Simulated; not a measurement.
# AlGaN2: ab initio molecular dynamics

The task, for AlGaN2: follow short trajectories in a supercell.

Computed with an electronic-structure code (DFT PBE, scalar-relativistic, plane waves, PAW, unless a step's input says otherwise).

### 1 The starting structure

Symmetry: P-4m2, No. 115, tetragonal system. The conventional cell has a = 3.141 Å, b = 3.141 Å, c = 4.424 Å, α = 90.00°, β = 90.00°, γ = 90.00°. Al (site symmetry -4m2) has 4 N at 1.89 Å as nearest neighbours. Around Ga (site symmetry -4m2) lie 4 N at 1.95 Å. N (site symmetry 2mm) has 2 Al at 1.89 Å and 2 Ga at 1.95 Å as nearest neighbours.

Coordinates:

```xyz
4
Lattice="3.1409 0.0000 0.0000 0.0000 3.1409 0.0000 0.0000 0.0000 4.4238" Properties=species:S:1:pos:R:3 pbc="T T T"
Al    1.5704    1.5704    2.2119
Ga    0.0000    0.0000    0.0000
N     1.5704    0.0000    3.2660
N     0.0000    1.5704    1.1579
```

The structure comes from the Materials Project (structure only).

### 2 Quick check of gap, pressure and forces

The input, input.yaml:

```yaml
crystal:
  lattice:
    - [3.1408770487, 0.0, 0.0]
    - [0.0, 3.1408770487, 0.0]
    - [0.0, 0.0, 4.42383794]
  atoms:
    - { symbol: Al, position: [0.5, 0.5, 0.5] }
    - { symbol: Ga, position: [0.0, 0.0, 0.0] }
    - { symbol: "N", position: [0.5, 0.0, 0.73826481] }
    - { symbol: "N", position: [0.0, 0.5, 0.26173519] }
basis:
  ecutwfc: 420
kpoints:
  mp_grid: { grid: [6, 6, 4] }
hamiltonian:
  xc: pbe
scf:
  occupations: { method: gaussian, width: 0.1 }
output:
  forces: true
  stress: true
  eigenvalues: true
```

On the command line:

```
> dft run input.yaml --threads 4 --pin off --max-ram 5120MiB --backend cpu --events-out ev --progress --plain --runs-dir out
```

What it wrote (excerpt; [...] marks lines left out):

```text
[...]
SCF converged after 6 iterations
Free energy (F): -5092.090655 eV
[...]
E sigma→0 (E₀):  -5092.090655 eV
Fermi energy:    9.835328 eV
[...]
--- Forces (eV/Å), atoms counted from 1 ---
  atom   1  Al    -0.00000000     0.00000000     0.00000000
  atom   2  Ga    -0.00000000     0.00000000     0.00000000
  atom   3  N      0.00000000     0.00000000     0.00022461
  atom   4  N      0.00000000     0.00000000    -0.00022461
[...]
--- Stress (GPa, compression-positive) ---
        5.086074       0.000000      -0.000000
        0.000000       5.086074       0.000000
       -0.000000       0.000000       4.998700
  P = ⅓ Tr σ = 5.0569 GPa (50.569 kbar)
--- Band table (eV; the first three rows and the last of 30) ---
  k-point 0: bands = ["-7.0778", "-5.6693", "-4.6045", "-4.6045", "-4.5580", "-4.4070", "-3.2951", "2.8920", "6.0964", "6.0964", "8.1812", "8.4167", "8.4167", "11.2515", "12.0139", "16.0609", "19.6980"]
[...]
```

It took 0.58 s on 4 threads of an x86-64 CPU, shared host; peak memory 0.4 GiB.

No relaxation comes first: the listed cell is the starting point.

### 3 The perfect supercell on the trajectory's mesh

The input, input.yaml:

```yaml
crystal:
  lattice:
    - [3.1408770487, -3.1408770487, -4.42383794]
    - [3.1408770487, 3.1408770487, 4.42383794]
    - [-3.1408770487, -3.1408770487, 4.42383794]
  atoms:
    - { symbol: Al, position: [0.5, 0.5, 0.5] }
    - { symbol: Al, position: [0.0, 0.5, 0.0] }
    - { symbol: Al, position: [0.0, 0.0, 0.5] }
    - { symbol: Al, position: [0.5, 0.0, 0.0] }
    - { symbol: Ga, position: [0.5, 0.0, 0.5] }
    - { symbol: Ga, position: [0.0, 0.0, 0.0] }
    - { symbol: Ga, position: [0.0, 0.5, 0.5] }
    - { symbol: Ga, position: [0.5, 0.5, 0.0] }
    - { symbol: "N", position: [0.75, 0.619132405, 0.869132405] }
    - { symbol: "N", position: [0.25, 0.619132405, 0.369132405] }
    - { symbol: "N", position: [0.25, 0.119132405, 0.869132405] }
    - { symbol: "N", position: [0.75, 0.119132405, 0.369132405] }
    - { symbol: "N", position: [0.25, 0.130867595, 0.380867595] }
    - { symbol: "N", position: [0.75, 0.130867595, 0.880867595] }
    - { symbol: "N", position: [0.75, 0.630867595, 0.380867595] }
    - { symbol: "N", position: [0.25, 0.630867595, 0.880867595] }
  symmetry: { detect: false }
basis:
  ecutwfc: 420
kpoints:
  mp_grid: { grid: [2, 2, 2], shift: [0.5, 0.5, 0.5] }
hamiltonian:
  xc: pbe
scf:
  occupations: { method: gaussian, width: 0.1 }
output:
  forces: true
  stress: true
  eigenvalues: true
```

On the command line:

```
> dft run input.yaml --threads 4 --pin off --max-ram 5120MiB --backend cpu --events-out ev --progress --plain --runs-dir out
```

What it wrote (excerpt; [...] marks lines left out):

```text
Warning: RAYON_NUM_THREADS=4 ignored (pool sized by the plan → 4); use --threads N
[...]
Pseudopotentials: kind: paw
Pseudopotential: Al, paw, valence charge 3, recommended cutoff 420 eV (normal), Al.paw
Pseudopotential: Ga, paw, valence charge 13, recommended cutoff 420 eV (normal), Ga.paw
Pseudopotential: N, paw, valence charge 5, recommended cutoff 420 eV (normal), N.paw
Functional definition: PBE
[...]
Crystal: 16 atoms, lattice volume = 174.567 Å³
Basis set: ecut = 420 eV, 3455 PW (Γ), exchange–correlation on 90×90×90 points (8 copies of the dense FFT grid, shifted against one another)
Bands: 68, of which v1, the nominal top of the filled ones, is band 52 counted from 1 (51 counted from 0)
Symmetry: 1 space group operations
k-points: 4 of 8 (time reversal used)
[...]
SCF iter   1: F=—  HF=-20368.490404 eV  |F-HF|=—  |Δ(HF+E_count)|=         —  Δρ=1.87e-3  dr2=3.51e-3  ethr=1.77e-3  ⟨swp⟩=7.5  Hψ=1196  notcnv=0  defer=2
[...]
SCF iter   6: F=-20368.490704 eV  HF=-20368.490704 eV  |F-HF|=1.28e-8  |Δ(HF+E_count)|=   8.24e-7  Δρ=6.58e-6  dr2=6.09e-8  ethr=9.62e-11  ⟨swp⟩=6.0  Hψ=1065  notcnv=0
[...]
SCF converged after 6 iterations
Free energy (F): -20368.490704 eV
[...]
E sigma→0 (E₀):  -20368.490704 eV
Fermi energy:    10.295451 eV
[...]
--- Forces (eV/Å), atoms counted from 1 ---
  atom   1  Al     0.00004914    -0.00000892     0.00000280
  atom   2  Al     0.00002664     0.00001080    -0.00002404
  atom   3  Al    -0.00004918     0.00000229     0.00003750
  atom   4  Al    -0.00002798    -0.00000044     0.00000985
  atom   5  Ga     0.00001416    -0.00001338    -0.00001182
  atom   6  Ga     0.00000813     0.00001295    -0.00001427
  atom   7  Ga    -0.00001457    -0.00000230     0.00000725
  atom   8  Ga    -0.00000648     0.00000350     0.00000471
[...]
--- Stress (GPa, compression-positive) ---
        5.419023       0.000001      -0.000002
        0.000001       5.419000      -0.000005
       -0.000002      -0.000005       4.311517
  P = ⅓ Tr σ = 5.0498 GPa (50.498 kbar)
--- Band table (eV) ---
[...]
```

Run time: 1.2 s. Hardware: 4 threads of an x86-64 CPU, shared host; peak memory 0.59 GiB.

### 4 A trajectory at 1200 K

81 steps of 2 fs with a Langevin thermostat and barostat, velocities drawn for 1200 K, at 1.04 times the reference volume, target pressure 0 GPa.

Edit input.yaml of step 3 so:

```diff
@@ -2,5 +2,5 @@
   lattice:
-    - [3.1408770487, -3.1408770487, -4.42383794]
-    - [3.1408770487, 3.1408770487, 4.42383794]
-    - [-3.1408770487, -3.1408770487, 4.42383794]
+    - [3.1822091181, -3.1822091181, -4.4820530099]
+    - [3.1822091181, 3.1822091181, 4.4820530099]
+    - [-3.1822091181, -3.1822091181, 4.4820530099]
   atoms:
@@ -22,3 +22,2 @@
     - { symbol: "N", position: [0.25, 0.630867595, 0.880867595] }
-  symmetry: { detect: false }
 basis:
@@ -30,3 +29,5 @@
 scf:
-  occupations: { method: gaussian, width: 0.1 }
+  occupations: { method: fermi_dirac, width: 0.1034 }
+  lower_state_search: "off"
+  convergence: { dr2_threshold: 1.0e-07 }
 output:
@@ -34,2 +35,10 @@
   stress: true
-  eigenvalues: true
+md:
+  timestep: 2.0
+  n_steps: 81
+  ensemble: npt_langevin
+  temperature: 1200.0
+  initial_velocities: maxwell_boltzmann
+  seed: 75061
+  friction: 0.005
+  pressure: 0.0
```

On the command line:

```
> dft run input.yaml --threads 4 --pin off --max-ram 5120MiB --backend cpu --events-out ev --progress --plain --runs-dir out
```

What it wrote (excerpt; [...] marks lines left out):

```text
Warning: md: disabling space-group detection — thermal motion breaks the input geometry's symmetry, so no spatial operation reduces the k-mesh or symmetrises the density; time reversal is kept, so that k and −k are solved as one point where they differ and the mesh holds both, and exact [...]
Warning: md.ensemble: scf.convergence.dr2_threshold = 1e-7 eV (the SCF's general default) is looser than the 8e-8 eV advised for a trajectory that moves its cell on the stress, at its friction, temperature and timestep (5e-9 eV for each atom of the cell: 16). What an SCF threshold leaves [...]
Warning: RAYON_NUM_THREADS=4 ignored (pool sized by the plan → 4); use --threads N
[...]
Pseudopotentials: kind: paw
Pseudopotential: Al, paw, valence charge 3, recommended cutoff 420 eV (normal), Al.paw
Pseudopotential: Ga, paw, valence charge 13, recommended cutoff 420 eV (normal), Ga.paw
Pseudopotential: N, paw, valence charge 5, recommended cutoff 420 eV (normal), N.paw
Functional definition: PBE
[...]
Crystal: 16 atoms, lattice volume = 181.549 Å³
[...]
md step     6: t =    12.00 fs  T =   278.9 K  F+E_penalty+E_count = -20366.86233631 eV  E_kin = 0.576804 eV  conserved = -20366.72985631 eV  P_inst = 0.7367 GPa  V = 181.5689 Å³  selection 1  (6 SCF iters)
[...]
md step    12: t =    24.00 fs  T =   786.4 K  F+E_penalty+E_count = -20367.85397920 eV  E_kin = 1.626366 eV  conserved = -20366.74675218 eV  P_inst = -1.5909 GPa  V = 182.1405 Å³  selection 1  (5 SCF iters)
[...]
md step    18: t =    36.00 fs  T =   424.3 K  F+E_penalty+E_count = -20367.04594455 eV  E_kin = 0.877493 eV  conserved = -20366.73643695 eV  P_inst = -1.2980 GPa  V = 183.3272 Å³  selection 1  (6 SCF iters)
[...]
md step    24: t =    48.00 fs  T =   576.3 K  F+E_penalty+E_count = -20367.23395848 eV  E_kin = 1.191806 eV  conserved = -20366.74077917 eV  P_inst = -2.5501 GPa  V = 184.1271 Å³  selection 1  (6 SCF iters)
md step    25: t =    50.00 fs  T =   554.1 K  F+E_penalty+E_count = -20367.39163296 eV  E_kin = 1.145874 eV  conserved = -20366.73998081 eV  P_inst = -3.0650 GPa  V = 184.2290 Å³  selection 1  (5 SCF iters)
md step    26: t =    52.00 fs  T =   627.7 K  F+E_penalty+E_count = -20367.52068040 eV  E_kin = 1.298148 eV  conserved = -20366.74143405 eV  P_inst = -3.3597 GPa  V = 184.3064 Å³  selection 1  (5 SCF iters)
```

### 5 More of the same log: dynamics (npt_langevin) at 1200 K, volume x 1.04

The log, continued (excerpt; [...] marks lines left out):

```text
md step    27: t =    54.00 fs  T =   678.1 K  F+E_penalty+E_count = -20367.61234874 eV  E_kin = 1.402384 eV  conserved = -20366.74279578 eV  P_inst = -3.5295 GPa  V = 184.3437 Å³  selection 1  (6 SCF iters)
[...]
md step    40: t =    80.00 fs  T =   869.2 K  F+E_penalty+E_count = -20367.38858438 eV  E_kin = 1.797733 eV  conserved = -20366.74525670 eV  P_inst = -0.8701 GPa  V = 182.4406 Å³  selection 1  (7 SCF iters)
[...]
md step    53: t =   106.00 fs  T =   886.0 K  F+E_penalty+E_count = -20367.10536963 eV  E_kin = 1.832398 eV  conserved = -20366.74477943 eV  P_inst = 1.2204 GPa  V = 179.9178 Å³  selection 1  (6 SCF iters)
[...]
md step    66: t =   132.00 fs  T =   906.7 K  F+E_penalty+E_count = -20366.54781306 eV  E_kin = 1.875263 eV  conserved = -20366.74753261 eV  P_inst = 3.8720 GPa  V = 178.6519 Å³  selection 1  (6 SCF iters)
[...]
  atom   4  Al    -0.74658969     0.14091888     0.57826568
  atom   5  Ga     1.48379620     0.89877846     1.23016307
  atom   6  Ga    -0.68328172    -2.30823177    -0.23513965
  atom   7  Ga    -0.11543363     0.76466262     0.98192142
  atom   8  Ga    -0.90432307     1.01202441    -0.01609998
[...]
--- Stress (GPa, compression-positive) ---
        1.642687       0.519374       0.638151
        0.519373      -0.740394       1.274433
        0.638149       1.274431      -0.757720
  P = ⅓ Tr σ = 0.0482 GPa (0.482 kbar)
--- MD trajectory: 81 steps, t = 0.0 → 162.0 fs ---
  final state: T = 1107.3 K   F+E_penalty+E_count = -20367.10026044 eV   E_kin = 2.290064 eV
  conserved energy: peak-to-peak 2.655e-2 eV (1.659e-3 eV/atom) over 162.0 fs
  cell: V = 180.9185 Å³ at the end; means of 82 rows, the approach among them: V = 181.3726 Å³, P_inst = 0.5405 GPa
  mean static stress (GPa): xx -0.2559  yy -0.2834  zz -0.5742  yz 0.1026  xz 0.5728  xy 0.1612
  the result is of one more SCF, on plane waves selected at the last cell: its energy does not rank with the rows'
```

Wall time 92 s (4 threads of an x86-64 CPU, shared host); peak memory 0.64 GiB.

### 6 Along the run

One row in 4; energies are changes from the first frame, and the pressure holds the kinetic part:

| time (fs) | T (K) | potential (meV/atom) | pressure (GPa) |
| --- | --- | --- | --- |
| 0.0 | 1125 | 0.0 | -0.9 |
| 8.0 | 440 | 75.3 | 0.2 |
| 16.0 | 351 | 94.3 | 0.2 |
| 24.0 | 786 | 43.2 | -1.6 |
| 32.0 | 596 | 68.9 | -1.5 |
| 40.0 | 345 | 107.1 | -1.3 |
| 48.0 | 576 | 82.0 | -2.5 |
| 56.0 | 783 | 56.1 | -3.5 |
| 64.0 | 757 | 77.9 | -2.1 |
| 72.0 | 730 | 88.3 | -0.8 |
| 80.0 | 869 | 72.3 | -0.9 |
| 88.0 | 818 | 93.3 | -0.1 |
| 96.0 | 525 | 119.1 | 0.7 |
| 104.0 | 761 | 97.8 | 1.1 |
| 112.0 | 954 | 87.8 | 1.8 |
| 120.0 | 654 | 133.4 | 3.5 |
| 128.0 | 760 | 136.7 | 3.9 |
| 136.0 | 901 | 118.2 | 4.0 |
| 144.0 | 946 | 121.4 | 4.8 |
| 152.0 | 1044 | 110.8 | 4.1 |
| 160.0 | 1140 | 89.4 | 1.8 |

Frames as positions (Å) and forces (eV/Å):

```xyz
16
Lattice="3.172 -3.172 -4.467 3.172 3.172 4.467 -3.172 -3.172 4.467" Properties=species:S:1:pos:R:3:forces:R:3 pbc="T T T" time_fs=108.0 T_K=936
Al    1.784   -1.597    2.274   -1.845    0.357    0.628
Al    1.804    1.615    2.240    0.286   -1.231   -0.157
Al   -1.543   -1.837    2.257    1.040    2.274   -0.064
Al    1.831   -1.817   -2.351   -0.646    0.244    0.891
Ga    0.159   -3.032    0.055   -0.111   -1.483   -0.838
Ga    0.164    0.010    0.007   -0.446   -0.209    0.129
Ga    0.115   -0.053    4.448    0.546    0.158    0.780
Ga    3.278   -0.092   -0.074   -0.948    0.485    0.885
N     1.657   -3.246    3.353    1.554    1.309   -0.910
N     1.691    0.010    3.377    1.191    0.087   -1.087
N    -1.566   -3.422    3.184    1.191    0.404    1.246
N     1.746   -3.346   -1.070   -0.967    0.490   -1.868
N     0.057   -1.537    1.203    0.894   -0.066    0.948
N     0.277   -4.704    1.145   -0.905   -0.871   -0.125
N     3.282   -1.574    1.213   -0.136   -0.857   -0.766
N     0.227   -1.619    5.582   -0.697   -1.090    0.309
16
Lattice="3.179 -3.179 -4.477 3.179 3.179 4.477 -3.179 -3.179 4.477" Properties=species:S:1:pos:R:3:forces:R:3 pbc="T T T" time_fs=162.0 T_K=1107
Al    1.873   -1.561    2.315   -0.990   -0.641   -1.252
Al    1.722    1.670    2.150    2.256   -1.919    0.695
Al   -1.206   -1.596    2.231   -0.076    0.249   -0.589
Al    1.868   -1.648   -2.267   -0.747    0.141    0.578
Ga    0.179   -3.171   -0.117    1.484    0.899    1.230
Ga    0.345    0.143   -0.093   -0.683   -2.308   -0.235
Ga    0.252   -0.108    4.517   -0.115    0.765    0.982
Ga    3.511   -0.181    0.044   -0.904    1.012   -0.016
N     1.824   -3.279    3.260    0.123    2.269    0.979
N     1.772    0.017    3.369   -0.043   -0.013   -1.538
N    -1.362   -3.171    3.156    1.517   -1.107    1.661
N     1.918   -3.241   -1.142   -0.885    0.725   -0.272
N     0.259   -1.524    1.036    1.034   -0.307    0.799
N     0.234   -4.789    1.143   -0.744    0.932   -0.919
N     3.499   -1.659    1.350   -0.801    0.226   -1.676
N     0.252   -1.646    5.689   -0.425   -0.921   -0.427
```

Pair distribution functions g(r) over the second half, up to half the cell's height:

| r (Å) | Al-N | Ga-N |
| --- | --- | --- |
| 1.65 | 0.0 | 0.0 |
| 1.75 | 1.9 | 0.2 |
| 1.85 | 7.1 | 3.4 |
| 1.95 | 7.7 | 8.6 |
| 2.05 | 2.4 | 5.1 |
| 2.15 | 0.5 | 1.1 |

### 7 The last frame on a finer mesh

The input, input.yaml:

```yaml
crystal:
  lattice:
    - [3.1785195393, -3.1785195393, -4.4768563408]
    - [3.1785195393, 3.1785195393, 4.4768563408]
    - [-3.1785195393, -3.1785195393, 4.4768563408]
  atoms:
    - { symbol: Al, position: [0.540203755, 0.5531983661, 0.5042095958] }
    - { symbol: Al, position: [0.0081085014, 0.5109648961, 0.9773043571] }
    - { symbol: Al, position: [0.061306126, 0.0594609471, 0.5001540037] }
    - { symbol: Al, position: [0.5530405303, 0.0406316681, 0.0060939357] }
    - { symbol: Ga, position: [0.5270126298, 0.0150476407, 0.4857393296] }
    - { symbol: Ga, position: [0.0318922536, 0.0438820822, 0.9671324223] }
    - { symbol: Ga, position: [0.0565672212, 0.5440672852, 0.521508978] }
    - { symbol: Ga, position: [0.5807875627, 0.5572976378, 0.0333681219] }
    - { symbol: "N", position: [0.8027330693, 0.6510906563, 0.879916344] }
    - { symbol: "N", position: [0.2760563995, 0.6549717604, 0.3735680437] }
    - { symbol: "N", position: [0.2845298009, 0.138307093, 0.8512750106] }
    - { symbol: "N", position: [0.8115772184, 0.1741491321, 0.3822733722] }
    - { symbol: "N", position: [0.280525348, 0.1565316017, 0.3554377001] }
    - { symbol: "N", position: [0.7900436581, 0.1643752707, 0.8808732931] }
    - { symbol: "N", position: [0.8113782248, 0.701147452, 0.4117583151] }
    - { symbol: "N", position: [0.2985660228, 0.6750370797, 0.8942315276] }
basis:
  ecutwfc: 420
kpoints:
  mp_grid: { grid: [6, 6, 6] }
hamiltonian:
  xc: pbe
scf:
  occupations: { method: fermi_dirac, width: 0.1034 }
output:
  forces: true
  stress: true
  eigenvalues: true
  populations: true
```

On the command line:

```
> dft run input.yaml --threads 4 --pin off --max-ram 5120MiB --backend cpu --events-out ev --progress --plain --runs-dir out
```

What it wrote (excerpt; [...] marks lines left out):

```text
Warning: RAYON_NUM_THREADS=4 ignored (pool sized by the plan → 4); use --threads N
[...]
Pseudopotentials: kind: paw
Pseudopotential: Al, paw, valence charge 3, recommended cutoff 420 eV (normal), Al.paw
Pseudopotential: Ga, paw, valence charge 13, recommended cutoff 420 eV (normal), Ga.paw
Pseudopotential: N, paw, valence charge 5, recommended cutoff 420 eV (normal), N.paw
Functional definition: PBE
[...]
Crystal: 16 atoms, lattice volume = 180.918 Å³
Basis set: ecut = 420 eV, 3527 PW (Γ), exchange–correlation on 90×90×90 points (8 copies of the dense FFT grid, shifted against one another)
Bands: 68, of which v1, the nominal top of the filled ones, is band 52 counted from 1 (51 counted from 0)
Symmetry: 1 space group operations
Space group: P1 (ITA 1), of the structure as read, at distance tolerance 5.7e-5 Å
k-points: 112 of 216 (time reversal used)
[...]
  atom   4  Al    -0.74498086     0.14193040     0.57607977
  atom   5  Ga     1.48262221     0.89303282     1.24279374
  atom   6  Ga    -0.67633820    -2.30373084    -0.23151406
  atom   7  Ga    -0.11795117     0.76581261     0.98325787
  atom   8  Ga    -0.89687315     1.00431837    -0.01523950
[...]
--- Stress (GPa, compression-positive) ---
        1.348973       0.504306       0.660132
        0.504305      -1.052364       1.256467
        0.660130       1.256465      -0.123223
  P = ⅓ Tr σ = 0.0578 GPa (0.578 kbar)
--- Band table (eV; the first three rows and the last of 112) ---
[...]
--- Löwdin populations: 16 sites ---
  site symbol       q [e]
     0     Al      1.9394
     1     Al      1.8777
     2     Al      1.9129
     3     Al      1.8967
     4     Ga     12.2729
     5     Ga     12.2638
     6     Ga     12.2754
     7     Ga     12.3122
     8      N      5.8688
     9      N      5.8438
    10      N      5.8597
    11      N      5.8555
    12      N      5.8426
    13      N      5.8920
    14      N      5.8509
    15      N      5.8505
  spilling = 0.003702 (of n_electrons = 104.000000)
```

Run time: 28 s. Hardware: 4 threads of an x86-64 CPU, shared host; peak memory 1.3 GiB.

By site:

| atom | Löwdin electrons |
| --- | --- |
| Al1 | 1.94 |
| Al2 | 1.88 |
| Al3 | 1.91 |
| Al4 | 1.90 |
| Ga5 | 12.27 |
| Ga6 | 12.26 |
| Ga7 | 12.28 |
| Ga8 | 12.31 |
| N9 | 5.87 |
| N10 | 5.84 |
| N11 | 5.86 |
| N12 | 5.86 |
| N13 | 5.84 |
| N14 | 5.89 |
| N15 | 5.85 |
| N16 | 5.85 |

The Löwdin counts miss 0.38 of the 104 electrons, which the atomic orbitals do not span, so they are no charges.

Against the trajectory's mesh the free energy moves by +7.5 meV/atom and the forces by up to 0.035 eV/Å.

### 8 What came out

| quantity | value |
| --- | --- |
| mean temperature, second half (1200 K run) | 856 K, spread 179 K |
| mean pressure, second half (1200 K run) | 2.5 GPa |
| mean potential energy above the perfect cell (1200 K run) | 106 meV/atom |
| mean volume, second half (1200 K run) | 11.24 Å³/atom |
| mean square move, first to last frame (1200 K run) | Al 0.02, Ga 0.03, N 0.01 Å² |

**Reading.** Over the second half of the 1200 K run the temperature averages 856 K, with a standard deviation of 179 K. The coarse mesh of the trajectory leaves force errors of up to 0.03 eV/Å. Runs this short are not equilibrated, so the means are rough.
